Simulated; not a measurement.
# V (Im-3m): energies of magnetic orders

Which of a few magnetic orders of V (Im-3m) is lowest at one geometry? The run doesn't test whether this is the element's stable form.

Method: DFT PBE, scalar-relativistic, plane waves, PAW.

## 1. Starting point

The structure is cubic, space group Im-3m (No. 229). The conventional cell has a = 2.997 Å, b = 2.997 Å, c = 2.997 Å, α = 90.00°, β = 90.00°, γ = 90.00°. V (site symmetry m-3m) has 8 V at 2.60 Å as nearest neighbours.

Structure file:

```cif
data_structure
_symmetry_space_group_name_H-M 'Im-3m'
_symmetry_Int_Tables_number 229
_cell_length_a 2.9968
_cell_length_b 2.9968
_cell_length_c 2.9968
_cell_angle_alpha 90.000
_cell_angle_beta 90.000
_cell_angle_gamma 90.000
_cell_volume 26.91
loop_
_atom_site_label
_atom_site_type_symbol
_atom_site_symmetry_multiplicity
_atom_site_Wyckoff_symbol
_atom_site_fract_x
_atom_site_fract_y
_atom_site_fract_z
_atom_site_occupancy
V1 V 2 a 0.00000 0.00000 0.00000 1
```

This cell comes from an earlier session at PBE: 13.456 Å³/atom at 0.01 GPa, on a 20×20×20 mesh.

## 2. Ferromagnetic, larger cell

input.yaml

```yaml
crystal:
  lattice:
    - [2.9967702624, 0.0, 0.0]
    - [0.0, 2.9967702624, 0.0]
    - [0.0, 0.0, 2.9967702624]
  atoms:
    - { symbol: V, position: [0.0, 0.0, 0.0], spin: 1.0 }
    - { symbol: V, position: [0.5, 0.5, 0.5], spin: 1.0 }
basis:
  ecutwfc: 420
  ecutrho_ratio: 4
kpoints:
  mp_grid: { grid: [12, 12, 12] }
hamiltonian:
  xc: pbe
scf:
  occupations: { method: gaussian, width: 0.05 }
  lower_state_search: "off"
output:
  forces: true
  stress: true
  eigenvalues: true
  populations: true
magnetization:
  spin_polarized: true
```

Command:

```
$ dft run input.yaml --threads 2 --pin off --max-ram 5120MiB --backend cpu --events-out ev --progress --plain --runs-dir out
```

The program printed, shortened:

```text
Warning: RAYON_NUM_THREADS=2 ignored (pool sized by the plan → 2); use --threads N
[...]
Pseudopotentials: kind: paw
Pseudopotential: V, paw, valence charge 13, recommended cutoff 420 eV (normal), V.paw
Functional definition: PBE
[...]
Crystal: 2 atoms, lattice volume = 26.913 Å³
Basis set: ecut = 420 eV, 515 PW (Γ), exchange–correlation on 48×48×48 points (8 copies of the dense FFT grid, shifted against one another)
Bands: 18, of which v1, the nominal top of the filled ones, is band 13 counted from 1 (12 counted from 0)
Symmetry: 96 space group operations
Space group: Im-3m (ITA 229), of the structure as read, at distance tolerance 3.0e-5 Å
Magnetic group: BNS 229.140 (UNI 1642), of the structure as read, at distance tolerance 3.0e-5 Å
k-points: 84 of 1728
[...]
Starting moments: Σ|m| = 2 μB on 2 of 2 sites
[...]
SCF iter   1: F=—  HF=-5825.151025 eV  |F-HF|=—  |Δ(HF+E_count)|=         —  Δρ=9.21e-2 (↑9.21e-2 ↓2.35e-2)  dr2=1.81e0  dr2_m=6.54e-1  M=1.018 μB ∫|m|=1.018 μB  β_m=0.30  ethr=3.10e-3  ⟨swp⟩=3.4  Hψ=10914  notcnv=0
[...]
spin-set hold released at iteration 10 (site moments contracting): the magnetisation degrees of freedom join the quasi-Newton model from the next iteration; the mixer history was flushed
[...]
SCF iter  20: F=-5824.824089 eV  HF=-5824.824089 eV  |F-HF|=9.09e-13  |Δ(HF+E_count)|=  1.62e-10  Δρ=6.27e-8 (↑5.06e-8 ↓6.27e-8)  dr2=1.22e-13  dr2_m=7.62e-13  M=0.000 μB ∫|m|=0.000 μB  ethr=1.00e-12  ⟨swp⟩=1.0  Hψ=7766  notcnv=0
WARN: the starting moments were not kept: the SCF closed with an absolute magnetisation of 9.1e-6 μB, where they sum to 2 μB in size (2 sites). That is at most 0.1 of that sum. Measured as dr2_m measures the in/out step, that magnetisation stands 2.0e-11 eV from none, at or under the [...]
SCF converged after 20 iterations
Magnetization: 0.0000 μB (13.0000 up, 13.0000 down)
Absolute magnetization: 0.0000 μB (∫|ρ↑−ρ↓|, with the PAW one-centre terms)
Spin contamination: 0.0000 ħ² per cell (⟨S²⟩ above its minimum at these occupations)
Per-site moments (μB) at R_I (Å): [(3.5032680102171024e-6, 1.0705526603244653), (3.5032680102171024e-6, 1.0705526603244653)]
Free energy (F): -5824.824089 eV
[...]
E sigma→0 (E₀):  -5824.821420 eV
Entropy (-TS):   -0.005337 eV (-2.669 meV/atom)
Fermi energy:    16.521525 eV
[...]
--- Forces (eV/Å), atoms counted from 1 ---
  atom   1  V      0.00000000     0.00000000     0.00000000
  atom   2  V     -0.00000000     0.00000000     0.00000000
[...]
--- Stress (GPa, compression-positive) ---
        0.209443       0.000000       0.000000
        0.000000       0.209443      -0.000000
       -0.000000       0.000000       0.209443
  P = ⅓ Tr σ = 0.2094 GPa (2.094 kbar)
--- Band table (eV; the first three rows and the last of 168) ---
  k-point 0 ↑: bands = ["-47.1594", "-46.8240", "-21.0726", "-21.0726", "-21.0726", "-20.4549", "-20.4549", "-20.4549", "9.9536", "13.5419", "13.5419", "16.9523", "16.9523", "16.9523", "18.9680", "18.9680", "20.2723", "20.2723"]
[...]
--- Löwdin populations: 2 sites ---
  site symbol       q [e]    m [muB]
     0      V     12.8630     0.0000
     1      V     12.8630     0.0000
  spilling = 0.010536 (of n_electrons = 26.000000)
```

Wall time 6 s (2 threads of Arm Neoverse V1, shared host); peak memory 0.34 GiB.

Read off: volume 13.456 Å³/atom, pressure 0.21 GPa, a metal on this mesh, no moment left.

## 3. Antiferromagnetic, propagation vector (1, 1, 1)

Edit input.yaml of step 2 so:

```diff
@@ -7,3 +7,3 @@
     - { symbol: V, position: [0.0, 0.0, 0.0], spin: 1.0 }
-    - { symbol: V, position: [0.5, 0.5, 0.5], spin: 1.0 }
+    - { symbol: V, position: [0.5, 0.5, 0.5], spin: -1.0 }
 basis:
```

Command:

```
$ dft run input.yaml --threads 2 --pin off --max-ram 5120MiB --backend cpu --events-out ev --progress --plain --runs-dir out
```

The program printed, shortened:

```text
Warning: RAYON_NUM_THREADS=2 ignored (pool sized by the plan → 2); use --threads N
[...]
Pseudopotentials: kind: paw
Pseudopotential: V, paw, valence charge 13, recommended cutoff 420 eV (normal), V.paw
Functional definition: PBE
[...]
Crystal: 2 atoms, lattice volume = 26.913 Å³
Basis set: ecut = 420 eV, 515 PW (Γ), exchange–correlation on 48×48×48 points (8 copies of the dense FFT grid, shifted against one another)
Bands: 18, of which v1, the nominal top of the filled ones, is band 13 counted from 1 (12 counted from 0)
Symmetry: 48 space group operations
Space group: Pm-3m (ITA 221), of the structure as read, at distance tolerance 3.0e-5 Å
Magnetic group: BNS 221.97 (UNI 1599), of the structure as read, at distance tolerance 3.0e-5 Å
k-points: 84 of 1728
[...]
Starting moments: Σ|m| = 2 μB on 2 of 2 sites
Starting magnetic order: antiferromagnet; a translation exchanges its spin sublattices: spin-degenerate at every k-point
[...]
WARN: the starting moments were not kept: the SCF closed with an absolute magnetisation of 1.0e-6 μB, where they sum to 2 μB in size (2 sites). That is at most 0.1 of that sum. Measured as dr2_m measures the in/out step, that magnetisation stands 3.6e-13 eV from none, at or under the [...]
Spin contamination: 0.0000 ħ² per cell (⟨S²⟩ above its minimum at these occupations)
Per-site moments (μB) at R_I (Å): [(-4.4472486183137256e-7, 1.0705526603244653), (4.4472486183137256e-7, 1.0705526603244653)]
Free energy (F): -5824.824089 eV
[...]
E sigma→0 (E₀):  -5824.821420 eV
Entropy (-TS):   -0.005337 eV (-2.669 meV/atom)
Fermi energy:    16.521525 eV
[...]
--- Forces (eV/Å), atoms counted from 1 ---
  atom   1  V     -0.00000000     0.00000000    -0.00000000
  atom   2  V      0.00000000    -0.00000000     0.00000000
[...]
--- Stress (GPa, compression-positive) ---
        0.209443       0.000000       0.000000
        0.000000       0.209443       0.000000
        0.000000       0.000000       0.209443
  P = ⅓ Tr σ = 0.2094 GPa (2.094 kbar)
--- Band table (eV; the first three rows and the last of 168) ---
  k-point 0 ↑: bands = ["-47.1594", "-46.8240", "-21.0726", "-21.0726", "-21.0726", "-20.4549", "-20.4549", "-20.4549", "9.9536", "13.5419", "13.5419", "16.9523", "16.9523", "16.9523", "18.9680", "18.9680", "20.2723", "20.2723"]
[...]
--- Löwdin populations: 2 sites ---
  site symbol       q [e]    m [muB]
     0      V     12.8630    -0.0000
     1      V     12.8630     0.0000
  spilling = 0.010536 (of n_electrons = 26.000000)
```

Wall time 3.3 s (2 threads of Arm Neoverse V1, shared host); peak memory 0.34 GiB.

Read off: volume 13.456 Å³/atom, pressure 0.21 GPa, a metal on this mesh, no moment left.

In this order, neighbours among magnetic atoms: 0 of 8 parallel, 6 of 6 parallel (shell by shell, nearest first).

## 4. Ferromagnetic, larger cell

input.yaml

```yaml
crystal:
  lattice:
    - [1.4983851312, -1.4983851312, 1.4983851312]
    - [-1.4983851312, 1.4983851312, 1.4983851312]
    - [-2.9967702624, -2.9967702624, 0.0]
  atoms:
    - { symbol: V, position: [0.0, 0.0, 0.0], spin: 1.0 }
    - { symbol: V, position: [0.5, 0.5, 0.5], spin: 1.0 }
basis:
  ecutwfc: 420
  ecutrho_ratio: 4
kpoints:
  mp_grid: { grid: [14, 14, 8] }
hamiltonian:
  xc: pbe
scf:
  occupations: { method: gaussian, width: 0.05 }
  lower_state_search: "off"
output:
  forces: true
  stress: true
  eigenvalues: true
  populations: true
magnetization:
  spin_polarized: true
```

Command:

```
$ dft run input.yaml --threads 2 --pin off --max-ram 5120MiB --backend cpu --events-out ev --progress --plain --runs-dir out
```

The program printed, shortened:

```text
Warning: RAYON_NUM_THREADS=2 ignored (pool sized by the plan → 2); use --threads N
[...]
Pseudopotentials: kind: paw
Pseudopotential: V, paw, valence charge 13, recommended cutoff 420 eV (normal), V.paw
Functional definition: PBE
[...]
Crystal: 2 atoms, lattice volume = 26.913 Å³
Basis set: ecut = 420 eV, 517 PW (Γ), exchange–correlation on 36×36×60 points (8 copies of the dense FFT grid, shifted against one another)
Bands: 18, of which v1, the nominal top of the filled ones, is band 13 counted from 1 (12 counted from 0)
Symmetry: 16 space group operations
Space group: Im-3m (ITA 229), of the structure as read, at distance tolerance 3.0e-5 Å
Magnetic group: BNS 229.140 (UNI 1642), of the structure as read, at distance tolerance 3.0e-5 Å
k-points: 285 of 1568
[...]
Starting moments: Σ|m| = 2 μB on 2 of 2 sites
[...]
SCF iter   1: F=—  HF=-5825.150282 eV  |F-HF|=—  |Δ(HF+E_count)|=         —  Δρ=9.23e-2 (↑9.23e-2 ↓2.35e-2)  dr2=1.82e0  dr2_m=6.57e-1  M=1.022 μB ∫|m|=1.022 μB  β_m=0.30  ethr=3.10e-3  ⟨swp⟩=3.5  Hψ=37170  notcnv=0
[...]
WARN: the starting moments were not kept: the SCF closed with an absolute magnetisation of 1.0e-5 μB, where they sum to 2 μB in size (2 sites). That is at most 0.1 of that sum. Measured as dr2_m measures the in/out step, that magnetisation stands 2.5e-11 eV from none, at or under the [...]
Spin contamination: 0.0000 ħ² per cell (⟨S²⟩ above its minimum at these occupations)
Per-site moments (μB) at R_I (Å): [(3.2519772668291947e-6, 1.0705526603244653), (3.25197726680707e-6, 1.0705526603244653)]
Free energy (F): -5824.828567 eV
[...]
E sigma→0 (E₀):  -5824.826477 eV
Entropy (-TS):   -0.004179 eV (-2.090 meV/atom)
Fermi energy:    16.547757 eV
[...]
--- Forces (eV/Å), atoms counted from 1 ---
  atom   1  V     -0.00000000    -0.00000000     0.00000000
  atom   2  V     -0.00000000    -0.00000000    -0.00000000
[...]
--- Stress (GPa, compression-positive) ---
       -0.087621      -0.040209       0.000000
       -0.040209      -0.087621       0.000000
        0.000000       0.000000      -0.110177
  P = ⅓ Tr σ = -0.0951 GPa (-0.951 kbar)
--- Band table (eV; the first three rows and the last of 570) ---
  k-point 0 ↑: bands = ["-47.1442", "-46.9455", "-21.3464", "-20.7237", "-20.4466", "-20.4410", "-20.4406", "-20.4396", "9.9541", "13.3680", "15.4184", "16.9621", "16.9629", "16.9629", "18.1869", "18.9792", "18.9799", "18.9805"]
[...]
--- Löwdin populations: 2 sites ---
  site symbol       q [e]    m [muB]
     0      V     12.8665     0.0000
     1      V     12.8665     0.0000
  spilling = 0.010270 (of n_electrons = 26.000000)
```

Wall time 19 s (2 threads of Arm Neoverse V1, shared host); peak memory 0.47 GiB.

This gives: volume 13.456 Å³/atom, pressure -0.10 GPa, a metal on this mesh, no moment left.

## 5. Antiferromagnetic, propagation vector (1/2, 1/2, 0)

Edit input.yaml of step 4 so:

```diff
@@ -7,3 +7,3 @@
     - { symbol: V, position: [0.0, 0.0, 0.0], spin: 1.0 }
-    - { symbol: V, position: [0.5, 0.5, 0.5], spin: 1.0 }
+    - { symbol: V, position: [0.5, 0.5, 0.5], spin: -1.0 }
 basis:
```

Command:

```
$ dft run input.yaml --threads 2 --pin off --max-ram 5120MiB --backend cpu --events-out ev --progress --plain --runs-dir out
```

The program printed, shortened:

```text
Warning: RAYON_NUM_THREADS=2 ignored (pool sized by the plan → 2); use --threads N
[...]
Pseudopotentials: kind: paw
Pseudopotential: V, paw, valence charge 13, recommended cutoff 420 eV (normal), V.paw
Functional definition: PBE
[...]
Crystal: 2 atoms, lattice volume = 26.913 Å³
Basis set: ecut = 420 eV, 517 PW (Γ), exchange–correlation on 36×36×60 points (8 copies of the dense FFT grid, shifted against one another)
Bands: 18, of which v1, the nominal top of the filled ones, is band 13 counted from 1 (12 counted from 0)
Symmetry: 8 space group operations
Space group: Cmmm (ITA 65), of the structure as read, at distance tolerance 3.0e-5 Å
Magnetic group: BNS 65.490 (UNI 588), of the structure as read, at distance tolerance 3.0e-5 Å
k-points: 285 of 1568
[...]
Starting moments: Σ|m| = 2 μB on 2 of 2 sites
Starting magnetic order: antiferromagnet; a translation exchanges its spin sublattices: spin-degenerate at every k-point
[...]
WARN: the starting moments were not kept: the SCF closed with an absolute magnetisation of 1.5e-6 μB, where they sum to 2 μB in size (2 sites). That is at most 0.1 of that sum. Measured as dr2_m measures the in/out step, that magnetisation stands 6.3e-13 eV from none, at or under the [...]
Spin contamination: 0.0000 ħ² per cell (⟨S²⟩ above its minimum at these occupations)
Per-site moments (μB) at R_I (Å): [(4.698996875183827e-7, 1.0705526603244653), (-4.698996875183827e-7, 1.0705526603244653)]
Free energy (F): -5824.828567 eV
[...]
E sigma→0 (E₀):  -5824.826477 eV
Entropy (-TS):   -0.004179 eV (-2.090 meV/atom)
Fermi energy:    16.547756 eV
[...]
--- Forces (eV/Å), atoms counted from 1 ---
  atom   1  V      0.00000000     0.00000000     0.00000000
  atom   2  V     -0.00000000    -0.00000000     0.00000000
[...]
--- Stress (GPa, compression-positive) ---
       -0.087623      -0.040230       0.000000
       -0.040230      -0.087623       0.000000
        0.000000      -0.000000      -0.110182
  P = ⅓ Tr σ = -0.0951 GPa (-0.951 kbar)
--- Band table (eV; the first three rows and the last of 570) ---
  k-point 0 ↑: bands = ["-47.1443", "-46.9455", "-21.3464", "-20.7237", "-20.4466", "-20.4410", "-20.4406", "-20.4396", "9.9541", "13.3680", "15.4184", "16.9621", "16.9629", "16.9629", "18.1869", "18.9792", "18.9799", "18.9805"]
[...]
--- Löwdin populations: 2 sites ---
  site symbol       q [e]    m [muB]
     0      V     12.8665     0.0000
     1      V     12.8665    -0.0000
  spilling = 0.010270 (of n_electrons = 26.000000)
```

It took 12 s on 2 threads of Arm Neoverse V1, shared host; peak memory 0.45 GiB.

Result: volume 13.456 Å³/atom, pressure -0.10 GPa, metallic, no moment left.

In this order, neighbours among magnetic atoms: 4 of 8 parallel, 2 of 6 parallel (shell by shell, nearest first).

## 6. No spin polarisation

input.yaml

```yaml
crystal:
  lattice:
    - [-1.4983851312, 1.4983851312, 1.4983851312]
    - [1.4983851312, -1.4983851312, 1.4983851312]
    - [1.4983851312, 1.4983851312, -1.4983851312]
  atoms:
    - { symbol: V, position: [0.0, 0.0, 0.0] }
basis:
  ecutwfc: 420
  ecutrho_ratio: 4
kpoints:
  mp_grid: { grid: [20, 20, 20] }
hamiltonian:
  xc: pbe
scf:
  occupations: { method: gaussian, width: 0.05 }
output:
  forces: true
  stress: true
  eigenvalues: true
```

Command:

```
$ dft run input.yaml --threads 2 --pin off --max-ram 5120MiB --backend cpu --events-out ev --progress --plain --runs-dir out
```

The program printed, shortened:

```text
Warning: RAYON_NUM_THREADS=2 ignored (pool sized by the plan → 2); use --threads N
[...]
Pseudopotentials: kind: paw
Pseudopotential: V, paw, valence charge 13, recommended cutoff 420 eV (normal), V.paw
Functional definition: PBE
[...]
Crystal: 1 atoms, lattice volume = 13.456 Å³
Basis set: ecut = 420 eV, 249 PW (Γ), exchange–correlation on 36×36×36 points (8 copies of the dense FFT grid, shifted against one another)
Bands: 11, of which v1, the nominal top of the filled ones, is band 7 counted from 1 (6 counted from 0)
Symmetry: 48 space group operations
Space group: Im-3m (ITA 229), of the structure as read, at distance tolerance 2.4e-5 Å
k-points: 256 of 8000
[...]
SCF iter   1: F=—  HF=-2912.412339 eV  |F-HF|=—  |Δ(HF+E_count)|=         —  Δρ=5.01e-3  dr2=9.08e-4  ethr=1.77e-3  ⟨swp⟩=4.0  Hψ=13874  notcnv=0
[...]
SCF iter   6: F=-2912.412389 eV  HF=-2912.412389 eV  |F-HF|=5.28e-11  |Δ(HF+E_count)|=   5.34e-9  Δρ=1.20e-6  dr2=9.66e-11  ethr=1.86e-10  ⟨swp⟩=2.7  Hψ=9203  notcnv=0
[...]
SCF converged after 6 iterations
Free energy (F): -2912.412389 eV
[...]
E sigma→0 (E₀):  -2912.411129 eV
Entropy (-TS):   -0.002519 eV (-2.519 meV/atom)
Fermi energy:    16.540643 eV
[...]
--- Forces (eV/Å), atoms counted from 1 ---
  atom   1  V     -0.00000000     0.00000000     0.00000000
[...]
--- Stress (GPa, compression-positive) ---
        0.009253       0.000000       0.000000
        0.000000       0.009253       0.000000
       -0.000000      -0.000000       0.009253
  P = ⅓ Tr σ = 0.0093 GPa (0.093 kbar)
--- Band table (eV; the first three rows and the last of 256) ---
  k-point 0: bands = ["-47.1477", "-20.4438", "-20.4438", "-20.4438", "9.9540", "16.9602", "16.9602", "16.9602", "18.9769", "18.9769", "37.0951"]
[...]
```

Wall time 1.3 s (2 threads of Arm Neoverse V1, shared host); peak memory 0.31 GiB.

This gives: volume 13.456 Å³/atom, pressure 0.01 GPa, no gap.

## 7. Comparison

Orders of one name are numbered as they were run above.

```csv
order,above the lowest (meV/atom),largest moment (μB),pressure (GPa),gap on the mesh (eV),order kept
ferromagnetic,0.0,0.00,0.0,0.00,no
"antiferromagnetic, propagation vector (1, 1, 1)",0.0,0.00,0.2,0.00,no
"antiferromagnetic, propagation vector (1/2, 1/2, 0)",0.0,0.00,-0.1,0.00,no
no spin polarisation,0.0,0.00,0.0,0.00,yes
```

The first row is the run of the earlier session that started with parallel moments (-2912.4111 eV/atom). A larger cell is measured against the parallel state in that same cell where that was run, so that mesh errors cancel.

The work goes on in this order: no spin polarisation, the lowest.

## 8. Relaxing the chosen order

Edit input.yaml of step 6 so:

```diff
@@ -20 +20,5 @@
   eigenvalues: true
+relax:
+  f_tol: 0.01
+  max_steps: 30
+  cell: { stress_tol: 0.05 }
```

Command:

```
$ dft run input.yaml --threads 2 --pin off --max-ram 5120MiB --backend cpu --events-out ev --progress --plain --runs-dir out
```

The program printed, shortened:

```text
Warning: RAYON_NUM_THREADS=2 ignored (pool sized by the plan → 2); use --threads N
[...]
Pseudopotentials: kind: paw
Pseudopotential: V, paw, valence charge 13, recommended cutoff 420 eV (normal), V.paw
Functional definition: PBE
[...]
Crystal: 1 atoms, lattice volume = 13.456 Å³
Basis set: ecut = 420 eV, 249 PW (Γ), exchange–correlation on 36×36×36 points (8 copies of the dense FFT grid, shifted against one another)
Bands: 11, of which v1, the nominal top of the filled ones, is band 7 counted from 1 (6 counted from 0)
Symmetry: 48 space group operations
Space group: Im-3m (ITA 229), of the structure as read, at distance tolerance 2.4e-5 Å
k-points: 256 of 8000
[...]
SCF iter   1: F=—  HF=-2912.412339 eV  |F-HF|=—  |Δ(HF+E_count)|=         —  Δρ=5.01e-3  dr2=9.08e-4  ethr=1.77e-3  ⟨swp⟩=4.0  Hψ=13874  notcnv=0
[...]
E sigma→0 (E₀):  -2912.411129 eV
Entropy (-TS):   -0.002519 eV (-2.519 meV/atom)
Fermi energy:    16.540649 eV
[...]
--- Forces (eV/Å), atoms counted from 1 ---
  atom   1  V     -0.00000000    -0.00000000    -0.00000000
[...]
--- Stress (GPa, compression-positive) ---
        0.009265       0.000000      -0.000000
       -0.000000       0.009265       0.000000
       -0.000000       0.000000       0.009265
  P = ⅓ Tr σ = 0.0093 GPa (0.093 kbar)
--- Band table (eV; the first three rows and the last of 256) ---
  k-point 0: bands = ["-47.1477", "-20.4437", "-20.4437", "-20.4437", "9.9540", "16.9602", "16.9602", "16.9602", "18.9769", "18.9769", "37.0951"]
[...]
--- Relaxed structure (1 steps of the walk, 1 accepted, 1 SCFs on fresh bases) ---
  F+E_penalty+E_count = -2912.41238880 eV   max|allowed force component| = 0.000e0 eV/Å   (the final SCF, on the basis selected at the relaxed cell)
  cell:  # Å, volume = 13.4564 Å³
    - [-1.4983851312, 1.4983851312, 1.4983851312]
    - [1.4983851312, -1.4983851312, 1.4983851312]
    - [1.4983851312, 1.4983851312, -1.4983851312]
  atoms:
    - { symbol: V, position: [0.0, 0.0, 0.0] }
```

It took 2.9 s on 2 threads of Arm Neoverse V1, shared host; peak memory 0.33 GiB.

Step by step:

| step | energy from step 1 (meV/atom) | largest force component (eV/Å) | pressure (GPa) | volume (Å³/atom) |
| --- | --- | --- | --- | --- |
| 1 | 0.0 | 0.000 | 0.01 | 13.456 |
| 2 | 0.0 | 0.000 | 0.01 | 13.456 |

Step 1 is the start. Step 2 repeats the geometry before it on a plane-wave basis chosen anew for the final cell, which leaves the energy as it was.

Read off: volume 13.456 Å³/atom, pressure 0.01 GPa, no gap.

## 9. Outcome

```
                  quantity                      value
              orders tried                          4
                    lowest       no spin polarisation
      largest moment there                    0.00 μB
volume in the chosen order  13.46 Å³/atom at 0.01 GPa
```

Of the orders that kept their pattern, the lowest is: no spin polarisation. Where the order wasn't kept, moments died or turned during the run, so that row belongs to another state than the one started. Only these orders were tried, at zero temperature; the one found in experiment may not be among them. A run loses the moments it was seeded with; other starts can end magnetic.
